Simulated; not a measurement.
**AlN: a line through an energy map**

Computed with an electronic-structure code (DFT LDA, scalar-relativistic, plane waves, PAW, unless a step's input says otherwise).

### 1 The starting structure

Symmetry: Fm-3m, No. 225, cubic system. Conventional cell: a = 4.011 Å, b = 4.011 Å, c = 4.011 Å, α = 90.00°, β = 90.00°, γ = 90.00°. Al (site symmetry m-3m) is surrounded by 6 N at 2.01 Å. N (site symmetry m-3m) has 6 Al at 2.01 Å as nearest neighbours.

Structure file:

```xyz
2
Lattice="0.0000 2.0055 2.0055 2.0055 0.0000 2.0055 2.0055 2.0055 0.0000" Properties=species:S:1:pos:R:3 pbc="T T T"
Al    2.0055    2.0055    2.0055
N     0.0000    0.0000    0.0000
```

It goes back to a database entry, which need not be the stable form.

It is the result of an earlier relaxation at this level (volume 8.07 Å³/atom; gap on the mesh: 4.71 eV).

### 2 Plan of the line

The energy is mapped over two normal modes frozen in (zone-centre modes of the cell shown, which folds in the wave vector (0, 1/2, 1/2) of the primitive cell).

The axes are (1) amplitude of mode 10 (581 cm⁻¹), largest displacement: 11 values from −0.089 Å; (2) amplitude of mode 12 (731 cm⁻¹), largest displacement: 11 values from −0.074 Å.

Nothing else is relaxed (the cell and all other modes fixed). Energies count from the relaxed high-symmetry cell. Points are written as (first, second).

The modes come from a phonon run on the reference cell, made beforehand.

Displacement patterns for an amplitude of 1 (Å):

```tsv
atom	x1	y1	z1	x2	y2	z2
Al1	0.000	0.213	0.000	-0.015	0.000	0.000
Al2	0.000	-0.213	0.000	0.015	0.000	0.000
N3	0.000	1.000	0.000	1.000	0.000	0.000
N4	0.000	-1.000	0.000	-1.000	0.000	0.000
```

### 3 The run at (−0.036 Å, −0.074 Å)

Input file input.yaml:

```yaml
crystal:
  lattice:
    - [0.0, -2.0055201245, -2.0055201245]
    - [0.0, 2.0055201245, -2.0055201245]
    - [4.0110402489, 0.0, 0.0]
  atoms:
    - { symbol: Al, position: [0.5018870633, 0.4981129367, 0.0002768981] }
    - { symbol: Al, position: [-0.0018870633, 0.0018870633, 0.4997231019] }
    - { symbol: "N", position: [0.5088755031, 0.4911244969, 0.4815509206] }
    - { symbol: "N", position: [-0.0088755031, 1.0088755031, 0.0184490794] }
basis:
  ecutwfc: 520.0
kpoints:
  mp_grid: { grid: [8, 8, 6] }
hamiltonian:
  xc: lda
scf:
  occupations: { method: gaussian, width: 0.05 }
output:
  forces: true
  stress: true
  eigenvalues: true
```

Launch:

```sh
$ dft run input.yaml --threads 1 --pin off --max-ram 2048MiB --backend cpu --events-out ev --progress --plain --runs-dir out
```

**Question.** How long does this run take on 1 thread of Arm Neoverse N1, shared host, and how much memory does it need?

About 6.4 s, with a peak of 0.36 GiB.
